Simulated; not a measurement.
# C2H7SSi radical: a spread of methods and bases

How do the results and run time of C2H7SSi radical respond when the settings are drawn wide?

Computed with an electronic-structure code, Gaussian basis. Level: the settings change from run to run.

### Step 1. The relaxed structure

The structure was relaxed beforehand with PBE0-D4 in a triple-zeta def2 set.

SMILES `C[Si](C)S`, 11 atoms, charge 0, spin multiplicity 2.

Atoms are counted from 1 here; the program's logs count them from 0.

Bond lengths: C1–Si2 1.874 Å, C1–H5 1.092 Å, C1–H6 1.095 Å, C1–H7 1.093 Å, Si2–C3 1.878 Å, Si2–S4 2.149 Å, C3–H8 1.092 Å, C3–H9 1.093 Å, C3–H10 1.095 Å, S4–H11 1.343 Å. Angles: Si2–C1–H5 111.2°, Si2–C1–H6 110.6°, Si2–C1–H7 110.2°, H5–C1–H6 108.4°, H5–C1–H7 108.2°, H6–C1–H7 108.2°, C1–Si2–C3 111.5°, C1–Si2–S4 105.3°, C3–Si2–S4 111.4°, Si2–C3–H8 111.4°, Si2–C3–H9 110.2°, Si2–C3–H10 110.1°, H8–C3–H9 108.1°, H8–C3–H10 108.4°, H9–C3–H10 108.7°, Si2–S4–H11 95.0°.

### Step 2. B97/6-31G*

Options: charge +1, multiplicity 1, density fitting with cc-pVTZ-jkfit.

File in.yaml:

```yaml
crystal:
  periodic: [false, false, false]
  atoms:
    - {symbol: C, position_ang: [-0.003239, 1.519923, -0.793617]}
    - {symbol: Si, position_ang: [0.199091, -0.330992, -0.578789]}
    - {symbol: C, position_ang: [0.690088, -0.770703, 1.179885]}
    - {symbol: S, position_ang: [-1.709668, -1.173074, -1.092274]}
    - {symbol: H, position_ang: [-0.309760, 1.767377, -1.811568]}
    - {symbol: H, position_ang: [-0.757499, 1.907967, -0.101548]}
    - {symbol: H, position_ang: [0.941729, 2.028739, -0.588759]}
    - {symbol: H, position_ang: [0.768812, -1.851224, 1.312901]}
    - {symbol: H, position_ang: [1.658915, -0.326517, 1.422810]}
    - {symbol: H, position_ang: [-0.056073, -0.390068, 1.884365]}
    - {symbol: H, position_ang: [-1.357096, -2.438527, -0.812808]}
basis:
  gaussian: {orbitals: "6-31G*", fitting: {mean_field: cc-pVTZ-jkfit}}
total_charge: 1
hamiltonian: {xc: {name: B97}}
output: {forces: true}
```

Command:

```console
> dft run in.yaml --threads 4 --pin off --events-out ev --progress --plain --max-ram 10444MiB
```

Output, shortened:

```text
Functional definition: B97
  name "B97"
  cite "Becke, J. Chem. Phys. 107, 8554 (1997) doi:10.1063/1.475007"
[...]
      + integral(e_c_pw_opposite_spin*poly(b97_u_opposite, cos0, cos1, cos2))
610 factors; integrals over basis functions are off by at most 1.6e-1 eV
[...]
mean field -20889.92322949 eV, -767.6905189853 hartree, gradient 6.1e-5 eV, S^2 0.000000; 0 other end points of the search recorded, 0 dependent functions left out
[...]
reference -20889.92324946 eV, -767.6905197190 hartree; 24, 24 occupied and 58, 58 virtual orbitals, 610 factors
Total energy: -20889.92324946 eV, -767.6905197190 hartree
Atom 0 at    -0.003239     1.519923    -0.793617 Å, force     0.952372    -0.159806    -0.998184 eV/Å
Atom 1 at     0.199091    -0.330992    -0.578789 Å, force    -3.008463     1.160212     1.704260 eV/Å
Atom 2 at     0.690088    -0.770703     1.179885 Å, force     1.253168    -0.928252    -0.550161 eV/Å
Atom 3 at    -1.709668    -1.173074    -1.092274 Å, force     1.317121     0.109914    -0.576797 eV/Å
Atom 4 at    -0.309760     1.767377    -1.811568 Å, force    -0.054842     0.181034    -0.144962 eV/Å
Atom 5 at    -0.757499     1.907967    -0.101548 Å, force    -0.177465    -0.312387     0.289120 eV/Å
Atom 6 at     0.941729     2.028739    -0.588759 Å, force     0.103012     0.194922     0.019273 eV/Å
Atom 7 at     0.768812    -1.851224     1.312901 Å, force     0.067158    -0.172291     0.217578 eV/Å
Atom 8 at     1.658915    -0.326517     1.422810 Å, force     0.142127     0.035496     0.090067 eV/Å
Atom 9 at    -0.056073    -0.390068     1.884365 Å, force    -0.393247     0.259232    -0.294426 eV/Å
Atom 10 at    -1.357096    -2.438527    -0.812808 Å, force    -0.200941    -0.368075     0.244231 eV/Å
Dipole moment:     0.527240    -0.075274     0.147843 e Å
```

It took 0.9 s on 4 threads of Intel Xeon 6975P-C, shared host.

Largest force 3.647 eV/Å.

### Step 3. revPBE/cc-pVTZ-DK

This run has atoms shaken by 0.08 Å, D3(BJ) with three-body dispersion, relativity set to none, the search for lower states set to full.

File in.yaml:

```yaml
crystal:
  periodic: [false, false, false]
  atoms:
    - {symbol: C, position_ang: [0.070415, 1.609143, -0.836026]}
    - {symbol: Si, position_ang: [0.153974, -0.348906, -0.615140]}
    - {symbol: C, position_ang: [0.643408, -0.674476, 1.269160]}
    - {symbol: S, position_ang: [-1.648489, -1.203206, -1.123948]}
    - {symbol: H, position_ang: [-0.182858, 1.906812, -1.702858]}
    - {symbol: H, position_ang: [-0.794212, 1.951442, -0.095650]}
    - {symbol: H, position_ang: [0.910437, 2.007677, -0.697258]}
    - {symbol: H, position_ang: [0.868483, -1.888795, 1.295114]}
    - {symbol: H, position_ang: [1.613473, -0.397395, 1.399471]}
    - {symbol: H, position_ang: [-0.034565, -0.519249, 1.971563]}
    - {symbol: H, position_ang: [-1.313991, -2.492173, -0.828267]}
basis:
  gaussian: {orbitals: cc-pVTZ-DK}
magnetization: {spin_polarized: true, initial_magnetization: 1}
hamiltonian: {xc: {name: revPBE}, dispersion: d3bjatm, pseudopotentials: {relativity: none}}
scf: {lower_state_search: full}
```

Same command.

Output, shortened:

```text
Functional definition: revPBE
  name "revPBE"
  cite "Zhang & Yang, Phys. Rev. Lett. 80, 890 (1998) doi:10.1103/PhysRevLett.80.890"
  cite "Perdew, Burke & Ernzerhof, Phys. Rev. Lett. 77, 3865 (1996) doi:10.1103/PhysRevLett.77.3865"
[...]
1289 factors; their error is unknown
[...]
mean field -20885.79443247 eV, -767.5387884935 hartree, gradient 3.1e-5 eV, S^2 0.752425; 4 other end points of the search recorded, 0 dependent functions left out
reference -20885.79448408 eV, -767.5387903898 hartree; 25, 24 occupied and 201, 202 virtual orbitals, 1289 factors
WARN: the results are in doubt because the basis set is contracted for relativity, which is off
Total energy: -20886.42963222 eV, -767.5621316534 hartree
In doubt: the basis set is contracted for relativity, which is off
```

It took 5 s on 4 threads of Intel Xeon 6975P-C, shared host; peak memory 0.73 GiB.

⟨S²⟩ 0.752. The log holds a warning on this run.

### Step 4. HSE06/cc-pVTZ

This run has D3(BJ) with three-body dispersion, high accuracy.

File in.yaml:

```yaml
crystal:
  periodic: [false, false, false]
  atoms:
    - {symbol: C, position_ang: [-0.003239, 1.519923, -0.793617]}
    - {symbol: Si, position_ang: [0.199091, -0.330992, -0.578789]}
    - {symbol: C, position_ang: [0.690088, -0.770703, 1.179885]}
    - {symbol: S, position_ang: [-1.709668, -1.173074, -1.092274]}
    - {symbol: H, position_ang: [-0.309760, 1.767377, -1.811568]}
    - {symbol: H, position_ang: [-0.757499, 1.907967, -0.101548]}
    - {symbol: H, position_ang: [0.941729, 2.028739, -0.588759]}
    - {symbol: H, position_ang: [0.768812, -1.851224, 1.312901]}
    - {symbol: H, position_ang: [1.658915, -0.326517, 1.422810]}
    - {symbol: H, position_ang: [-0.056073, -0.390068, 1.884365]}
    - {symbol: H, position_ang: [-1.357096, -2.438527, -0.812808]}
basis:
  gaussian: {orbitals: cc-pVTZ}
magnetization: {spin_polarized: true, initial_magnetization: 1}
hamiltonian: {xc: {name: HSE06}, dispersion: d3bjatm}
accuracy: high
output: {forces: true}
```

Launched as before.

Output:

```text
Functional definition: HSE06
  name "HSE06"
  cite "Heyd, Scuseria & Ernzerhof, J. Chem. Phys. 118, 8207 (2003) doi:10.1063/1.1564060"
  cite "Krukau, Vydrov, Izmaylov & Scuseria, J. Chem. Phys. 125, 224106 (2006) doi:10.1063/1.2404663"
  cite "Heyd & Scuseria, J. Chem. Phys. 120, 7274 (2004) doi:10.1063/1.1668634"
  cite "Ernzerhof & Perdew, J. Chem. Phys. 109, 3313 (1998) doi:10.1063/1.476928"
  cite "Perdew, Burke & Ernzerhof, Phys. Rev. Lett. 77, 3865 (1996) doi:10.1103/PhysRevLett.77.3865"
  parent pbe
  parameter a = 0.25
  parameter omega = 0.11/bohr
  # The whole range is PBE's own exchange, as in plane waves. The composition of these papers is wPBEh.
  exchange = pbe_x - a*pbe_x_sr(omega) + a*exact_x_sr(omega)
  correlation = pbe_c
4071 factors; integrals over basis functions are off by at most 4.4e-9 eV
118 factors; integrals over basis functions are off by at most 1.6e-9 eV
mean field evaluation 1: about -20882.1247 eV, gradient 4.8e1 eV
mean field evaluation 2: about -20875.5736 eV, gradient 5.6e1 eV
mean field evaluation 4: about -20892.6553 eV, gradient 2.9e0 eV
mean field evaluation 8: about -20892.7716 eV, gradient 1.7e-1 eV
mean field evaluation 16: about -20892.7718 eV, gradient 3.5e-4 eV
mean field -20892.77176248 eV, -767.7952006418 hartree, gradient 5.4e-8 eV, S^2 0.752435; 0 other end points of the search recorded, 0 dependent functions left out
the calculation of the forces begins
reference -20892.77176634 eV, -767.7952007837 hartree; 25, 24 occupied and 201, 202 virtual orbitals, 4071 factors
Total energy: -20892.96099094 eV, -767.8021546594 hartree
Atom 0 at    -0.003239     1.519923    -0.793617 Å, force    -0.006274     0.125243    -0.020779 eV/Å
Atom 1 at     0.199091    -0.330992    -0.578789 Å, force     0.102648    -0.014318    -0.055809 eV/Å
Atom 2 at     0.690088    -0.770703     1.179885 Å, force     0.036144    -0.037547     0.114880 eV/Å
Atom 3 at    -1.709668    -1.173074    -1.092274 Å, force    -0.133732    -0.010861    -0.047256 eV/Å
Atom 4 at    -0.309760     1.767377    -1.811568 Å, force     0.005482    -0.000805     0.019665 eV/Å
Atom 5 at    -0.757499     1.907967    -0.101548 Å, force     0.012255    -0.002893    -0.011618 eV/Å
Atom 6 at     0.941729     2.028739    -0.588759 Å, force    -0.019091    -0.004610    -0.004460 eV/Å
Atom 7 at     0.768812    -1.851224     1.312901 Å, force     0.000694     0.018772     0.002495 eV/Å
Atom 8 at     1.658915    -0.326517     1.422810 Å, force    -0.017072    -0.008680    -0.000786 eV/Å
Atom 9 at    -0.056073    -0.390068     1.884365 Å, force     0.014235    -0.005916    -0.007076 eV/Å
Atom 10 at    -1.357096    -2.438527    -0.812808 Å, force     0.004712    -0.058384     0.010745 eV/Å
Dipole moment:     0.217937     0.054999     0.229545 e Å
```

It took 13 s on 4 threads of Intel Xeon 6975P-C, shared host; peak memory 1.8 GiB.

Largest force 0.142 eV/Å, dipole 1.54 D, ⟨S²⟩ 0.752.

### Step 5. PBE/def2-TZVP

in.yaml, as its differences from that of step 4:

```diff
@@ -15,6 +15,5 @@
 basis:
-  gaussian: {orbitals: cc-pVTZ}
+  gaussian: {orbitals: def2-TZVP}
 magnetization: {spin_polarized: true, initial_magnetization: 1}
-hamiltonian: {xc: {name: HSE06}, dispersion: d3bjatm}
-accuracy: high
+hamiltonian: {xc: {name: PBE}}
 output: {forces: true}
```

The command is unchanged.

Output, shortened:

```text
Functional definition: PBE
  name "PBE"
  cite "Perdew, Burke & Ernzerhof, Phys. Rev. Lett. 77, 3865 (1996) doi:10.1103/PhysRevLett.77.3865"
  parent pbe
[...]
1181 factors; their error is unknown
[...]
mean field -20890.95562303 eV, -767.7284587481 hartree, gradient 4.4e-5 eV, S^2 0.752083; 0 other end points of the search recorded, 0 dependent functions left out
[...]
reference -20890.95566557 eV, -767.7284603115 hartree; 25, 24 occupied and 153, 154 virtual orbitals, 1181 factors
Total energy: -20890.95566557 eV, -767.7284603115 hartree
Atom 0 at    -0.003239     1.519923    -0.793617 Å, force    -0.012081    -0.018680    -0.003404 eV/Å
Atom 1 at     0.199091    -0.330992    -0.578789 Å, force     0.195352    -0.099967    -0.146727 eV/Å
Atom 2 at     0.690088    -0.770703     1.179885 Å, force     0.004830    -0.000286    -0.007689 eV/Å
Atom 3 at    -1.709668    -1.173074    -1.092274 Å, force    -0.307195     0.161807    -0.135571 eV/Å
Atom 4 at    -0.309760     1.767377    -1.811568 Å, force    -0.062139     0.063352    -0.215302 eV/Å
Atom 5 at    -0.757499     1.907967    -0.101548 Å, force    -0.163181     0.103299     0.148669 eV/Å
Atom 6 at     0.941729     2.028739    -0.588759 Å, force     0.198125     0.109578     0.039963 eV/Å
Atom 7 at     0.768812    -1.851224     1.312901 Å, force     0.021857    -0.229501     0.036375 eV/Å
Atom 8 at     1.658915    -0.326517     1.422810 Å, force     0.209939     0.090221     0.057137 eV/Å
Atom 9 at    -0.056073    -0.390068     1.884365 Å, force    -0.158142     0.079966     0.166281 eV/Å
Atom 10 at    -1.357096    -2.438527    -0.812808 Å, force     0.072634    -0.259790     0.060269 eV/Å
Dipole moment:     0.189103     0.050914     0.227455 e Å
```

Wall time 1.4 s (4 threads of Intel Xeon 6975P-C, shared host).

Largest force 0.373 eV/Å, dipole 1.44 D, ⟨S²⟩ 0.752.

(Continued in part 2 of 2.)
